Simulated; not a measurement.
# ThGe: response to strain

ThGe is deformed so: z strained by -1 % at fixed volume. What stress and forces result, by LAPW, PAW and all-electron datasets made for the crystal?

Method: DFT PBE, scalar-relativistic.

1 further run of the same task is left out (it didn't finish).

### Step 1. The starting structure

It takes space group Fm-3m (No. 225, cubic). Conventional cell: a = 6.046 Å, b = 6.046 Å, c = 6.046 Å, α = 90.00°, β = 90.00°, γ = 90.00°. Around Th (site symmetry m-3m) lie 6 Ge at 3.02 Å. Ge (site symmetry m-3m) has 6 Th at 3.02 Å as nearest neighbours.

Coordinates:

```cif
data_structure
_symmetry_space_group_name_H-M 'P 1'
_symmetry_Int_Tables_number 1
_cell_length_a 4.2752
_cell_length_b 4.2752
_cell_length_c 4.2752
_cell_angle_alpha 60.000
_cell_angle_beta 60.000
_cell_angle_gamma 60.000
_cell_volume 55.25
loop_
_atom_site_label
_atom_site_type_symbol
_atom_site_fract_x
_atom_site_fract_y
_atom_site_fract_z
_atom_site_occupancy
Th1 Th 0.50000 0.50000 0.50000 1
Ge1 Ge 0.00000 0.00000 0.00000 1
```

Atoms are numbered in the order of the input: Th1, Ge2.

### Step 2. The deformed structure

Space group Fm-3m before, I4/mmm after.

### Step 3. LAPW, all electrons

input.yaml

```yaml
crystal:
  lattice:
    - [0.0, 3.0382293157, 2.99277]
    - [3.0382293157, 0.0, 2.99277]
    - [3.0382293157, 3.0382293157, 0.0]
  atoms:
    - { symbol: Th, position: [0.5, 0.5, 0.5] }
    - { symbol: Ge, position: [0.0, 0.0, 0.0] }
kpoints:
  mp_grid: { grid: [9, 9, 9] }
scf:
  occupations: { method: fermi_dirac, width: 0.05 }
hamiltonian:
  xc: pbe
  pseudopotentials: { kind: all_electron, lapw: { basis_error: 0.001 } }
output:
  forces: true
  stress: true
  eigenvalues: true
```

Launch:

```sh
dft run input.yaml --threads 1 --pin off --max-ram 2048MiB --backend cpu --events-out ev --progress --plain --runs-dir out
```

Log (excerpt; [...] marks lines left out):

```text
LAPW: plane waves up to 7.117 Å⁻¹, error target 1.0e-3 eV per atom; small_component_spin mean_spin; Ge in spheres of 1.480 Å, 22 of its electrons in bands, Dirac shells []; Th in spheres of 1.513 Å, 30 of its electrons in bands, Dirac shells []
[...]
Pseudopotentials: kind: all_electron
Pseudopotential: Th, LAPW, valence charge 30, Koelling and Harmon's equation, gaussian nucleus
Pseudopotential: Ge, LAPW, valence charge 22, Koelling and Harmon's equation, gaussian nucleus
Functional definition: PBE
[...]
Crystal: 2 atoms, lattice volume = 55.252 Å³
Basis set: ecut = 192.98452232894618 eV, 331 PW (Γ), exchange–correlation at level 2
Bands: 32, of which v1, the nominal top of the filled ones, is band 26 counted from 1 (25 counted from 0)
Symmetry: 16 space group operations
Space group: I4/mmm (ITA 139), of the structure as read, at distance tolerance 3.8e-5 Å
k-points: 75 of 729
[...]
SCF iter   1: F=—  HF=-776420.751541 eV  |F-HF|=—  |Δ(HF+E_count)|=         —  Δρ=2.33e-2  dr2=6.23e-1  ethr=1.20e-3  ⟨swp⟩=2.0  Hψ=15555  notcnv=0
[...]
the basis was enlarged: its passes take 230.8 KiB over the memory plan, 1 of 1 planned eigensolver slots
[...]
SCF iter  10: F=-776420.637064 eV  HF=-776420.637064 eV  |F-HF|=7.92e-9  |Δ(HF+E_count)|=   6.05e-9  Δρ=5.64e-6  dr2=3.13e-8  ethr=6.05e-10  ⟨swp⟩=2.4  Hψ=7230  notcnv=0
[...]
SCF converged after 10 iterations
Free energy (F): -776420.637064 eV
[...]
E sigma→0 (E₀):  -776420.633903 eV
Entropy (-TS):   -0.006322 eV (-3.161 meV/atom)
Fermi energy:    15.825028 eV
[...]
--- Forces (eV/Å), atoms counted from 1 ---
  atom   1  Th    -0.00000000     0.00000000     0.00000000
  atom   2  Ge     0.00000000    -0.00000000    -0.00000000
[...]
--- Stress (GPa, compression-positive) ---
        0.831396       0.000000      -0.000000
        0.000000       0.831396      -0.000000
       -0.000000      -0.000000       3.735230
  P = ⅓ Tr σ = 1.7993 GPa (17.993 kbar)
--- Band table (eV; the first three rows and the last of 75) ---
[...]
```

It took 16 s on 1 thread of Intel Xeon Platinum 8488C (Sapphire Rapids), shared host; peak memory 0.42 GiB.

Result: pressure 1.80 GPa; no gap.

### Step 4. Frozen-core PAW

input.yaml: that of step 3 with these lines changed.

```diff
@@ -14,3 +14,3 @@
   xc: pbe
-  pseudopotentials: { kind: all_electron, lapw: { basis_error: 0.001 } }
+  pseudopotentials: { kind: paw }
 output:
@@ -19 +19,6 @@
   eigenvalues: true
+  efg: { contact_densities: true }
+  write_density: true
+  write_potential: true
+  elf: true
+  volumetric_format: npy
```

Launch:

```sh
dft run input.yaml --threads 1 --pin off --max-ram 2048MiB --backend cpu --events-out ev --progress --plain --runs-dir out
```

Log (excerpt; [...] marks lines left out):

```text
Th: output.efg is read without spin–orbit coupling, which moves field gradients at and beside such atoms by some per cent and up to a factor of two; PAW files take it under magnetization.noncollinear and magnetization.spin_orbit
[...]
Pseudopotentials: kind: paw
Pseudopotential: Th, paw, valence charge 12, recommended cutoff 420 eV (normal)
Pseudopotential: Ge, paw, valence charge 14, recommended cutoff 420 eV (normal)
[... 1 set-up line as earlier in the session ...]
[...]
Crystal: 2 atoms, lattice volume = 55.252 Å³
Basis set: ecut = 420 eV, 1067 PW (Γ), exchange–correlation on 60×60×60 points (8 copies of the dense FFT grid, shifted against one another)
Bands: 17, of which v1, the nominal top of the filled ones, is band 13 counted from 1 (12 counted from 0)
[... 2 set-up lines as earlier in the session ...]
k-points: 75 of 729
[...]
  atom   1  Th    -0.00000000    -0.00000000    -0.00000000
  atom   2  Ge     0.00000000    -0.00000000     0.00000000
[...]
--- Stress (GPa, compression-positive) ---
        0.775772       0.000000      -0.000000
        0.000000       0.775772      -0.000000
       -0.000000      -0.000000       3.675786
  P = ⅓ Tr σ = 1.7424 GPa (17.424 kbar)
--- PAW observables at the nuclei: V_zz in 10²¹ V/m², potentials from the cell's mean, atoms counted from 1 ---
  atom   1  Th V_zz =    -3.523764   η = 0.0000   by run symmetry: allowed
            electrostatic potential = -20417.045358 V   contact ρ = 31074729.488898 e/Å³
  atom   2  Ge V_zz =    -0.472558   η = 0.0000   by run symmetry: allowed
            electrostatic potential = -4328.879823 V   contact ρ = 210257.517739 e/Å³
--- Band table (eV; the first three rows and the last of 75) ---
  k-point 0: bands = ["-27.3074", "-11.1283", "-11.1222", "-11.0966", "-11.0966", "-11.0934", "-4.9910", "-4.9824", "-4.9824", "3.2669", "12.2421", "12.2421", "12.2905", "13.0296", "13.0296", "13.1588", "13.7138"]
[...]
```

Wall time 7 s (1 thread of Intel Xeon Platinum 8488C (Sapphire Rapids), shared host); peak memory 0.5 GiB.

In short: pressure 1.74 GPa; no gap; Vzz Th1 -3.52 (η = 0.00), Ge2 -0.47 (η = 0.00) (10²¹ V/m²).

The fields are shown in the conventional cell of this run's space group, carried over from its grid by interpolation.

Density in a lattice plane of the grid's cell (edges 4.30 and 5.99 Å, at 0.000 of the third edge), which holds Th and Ge.

Values in e/Å³, 12 rows by 8 columns:
```
 6.22  1.16  0.28  0.12  0.08  0.12  0.28  1.16
 0.45  0.33  0.17  0.09  0.06  0.09  0.17  0.33
 0.29  0.21  0.11  0.07  0.06  0.07  0.11  0.21
 0.91  0.56  0.16  0.07  0.06  0.07  0.16  0.56
 1.26  1.49  0.45  0.10  0.08  0.10  0.45  1.49
 0.53  1.40  0.70  0.13  0.10  0.13  0.70  1.40
 1.26  1.49  0.45  0.10  0.08  0.10  0.45  1.49
 0.91  0.56  0.16  0.07  0.06  0.07  0.16  0.56
 0.29  0.21  0.11  0.07  0.06  0.07  0.11  0.21
 0.45  0.33  0.17  0.09  0.06  0.09  0.17  0.33
 6.22  1.16  0.28  0.12  0.08  0.12  0.28  1.16
56.56  4.46  0.37  0.14  0.09  0.14  0.37  4.46
```
Columns run along the first of these edges and rows up along the second, over one cell in 8 and 12 even steps from the bottom left corner. Atoms in the plane (fractional): Th at (0.00, 0.50), Ge at (0.00, 0.00).

ELF in the same plane.

Ten even steps from '0' (0.02) to '9' (0.82):
```
002457642224675420
234567642224676543
556677542224577665
666665432223456666
433322222222222333
553211112221111235
998631011211013689
789972111211127998
027984111211148972
004995111211159940
027984111211148972
789972111211127998
998631011211013689
553211112221111235
433322222222222333
666665432223456666
556677542224577665
234567642224676543
002457642224675420
301357742224775310
```
Columns run along the first of these edges and rows up along the second, over one cell in 18 and 20 even steps from the bottom left corner. Atoms in the plane (fractional): Th at (0.00, 0.50), Ge at (0.00, 0.00).

Both are smooth fields of the valence electrons: close to the nuclei they are not physical.

Maxima of ELF outside the ion cores: 0.65 beside Ge, off the lines to its neighbours, 1.3 Å from Ge.

### Step 5. Datasets made for this crystal

input.yaml: that of step 4 with these lines changed.

```diff
@@ -14,3 +14,3 @@
   xc: pbe
-  pseudopotentials: { kind: paw }
+  pseudopotentials: { kind: all_electron, datasets: crystal }
 output:
@@ -20,5 +20 @@
   efg: { contact_densities: true }
-  write_density: true
-  write_potential: true
-  elf: true
-  volumetric_format: npy
```

Launch:

```sh
dft run input.yaml --threads 1 --pin off --max-ram 2048MiB --backend cpu --events-out ev --progress --plain --runs-dir out
```

Log (excerpt; [...] marks lines left out):

```text
[...]
Th: output.efg is read without spin–orbit coupling, which moves field gradients at and beside such atoms by some per cent and up to a factor of two; PAW files take it under magnetization.noncollinear and magnetization.spin_orbit
[...]
[... 1 set-up line as earlier in the session ...]
Pseudopotential: Th, paw, valence charge 12, recommended cutoff 280 eV (normal), Koelling and Harmon's equation, gaussian nucleus
Pseudopotential: Ge, paw, valence charge 14, recommended cutoff 280 eV (normal), Koelling and Harmon's equation, gaussian nucleus
[... 1 set-up line as earlier in the session ...]
[...]
Crystal: 2 atoms, lattice volume = 55.252 Å³
Basis set: ecut = 280 eV, 593 PW (Γ), exchange–correlation on 48×48×48 points (8 copies of the dense FFT grid, shifted against one another)
Bands: 17, of which v1, the nominal top of the filled ones, is band 13 counted from 1 (12 counted from 0)
[... 1 set-up line as earlier in the session ...]
[...]
--- Forces (eV/Å), atoms counted from 1 ---
  atom   1  Th     0.00000000    -0.00000000     0.00000000
  atom   2  Ge     0.00000000     0.00000000     0.00000000
[...]
--- Stress (GPa, compression-positive) ---
        0.828141       0.000000      -0.000000
        0.000000       0.828141      -0.000000
       -0.000000      -0.000000       3.731947
  P = ⅓ Tr σ = 1.7961 GPa (17.961 kbar)
--- PAW observables at the nuclei: V_zz in 10²¹ V/m², potentials from the cell's mean, atoms counted from 1 ---
  atom   1  Th V_zz =    -3.544355   η = -0.0000   by run symmetry: allowed
            electrostatic potential = -20417.283611 V   contact ρ = 31047191.587197 e/Å³
  atom   2  Ge V_zz =    -0.469081   η = 0.0000   by run symmetry: allowed
            electrostatic potential = -4328.846983 V   contact ρ = 210327.577991 e/Å³
--- Band table (eV; the first three rows and the last of 75) ---
  k-point 0: bands = ["-23.5844", "-7.4247", "-7.4188", "-7.3932", "-7.3932", "-7.3903", "-1.2754", "-1.2663", "-1.2663", "6.9773", "15.9574", "15.9574", "16.0059", "16.7393", "16.7393"]
[...]
```

It took 15 s on 1 thread of Intel Xeon Platinum 8488C (Sapphire Rapids), shared host; peak memory 0.66 GiB.

Result: pressure 1.80 GPa; no gap; Vzz Th1 -3.54 (η = 0.00), Ge2 -0.47 (η = 0.00) (10²¹ V/m²).

### Step 6. Side by side

Stress (GPa, compression positive):

```tsv
method	xx	yy	zz	yz	xz	xy
LAPW	0.83	0.83	3.74	0.00	0.00	0.00
PAW	0.78	0.78	3.68	0.00	0.00	0.00
crystal datasets	0.83	0.83	3.73	0.00	0.00	0.00
```

| method | pressure (GPa) | Vzz Th1 (10²¹ V/m²) | Vzz Ge2 (10²¹ V/m²) | SCF cycles, all passes | time |
| --- | --- | --- | --- | --- | --- |
| LAPW | 1.80 | – | – | 10 | 16 s |
| PAW | 1.74 | -3.52 | -0.47 | 6 | 7 s |
| crystal datasets | 1.80 | -3.54 | -0.47 | 10 | 15 s |

### Step 7. Outcome

| quantity | value |
| --- | --- |
| pressure | LAPW 1.80, PAW 1.74, crystal datasets 1.80 GPa |
| largest shear or deviatoric stress (LAPW) | 1.94 GPa |

What this shows: The largest part of the stress beyond the pressure is 1.94 GPa in size, in the zz component; the atoms are carried along and not relaxed. No run of the undeformed cell stands beside it, so the pressure holds what the given cell had before the change. PAW: stress within 0.06 GPa of LAPW. Crystal datasets: stress within 0.01 GPa of LAPW. Spin-orbit coupling is left out, though the cell holds Th; in elements this heavy it can shift bands and gaps by tenths of an eV.
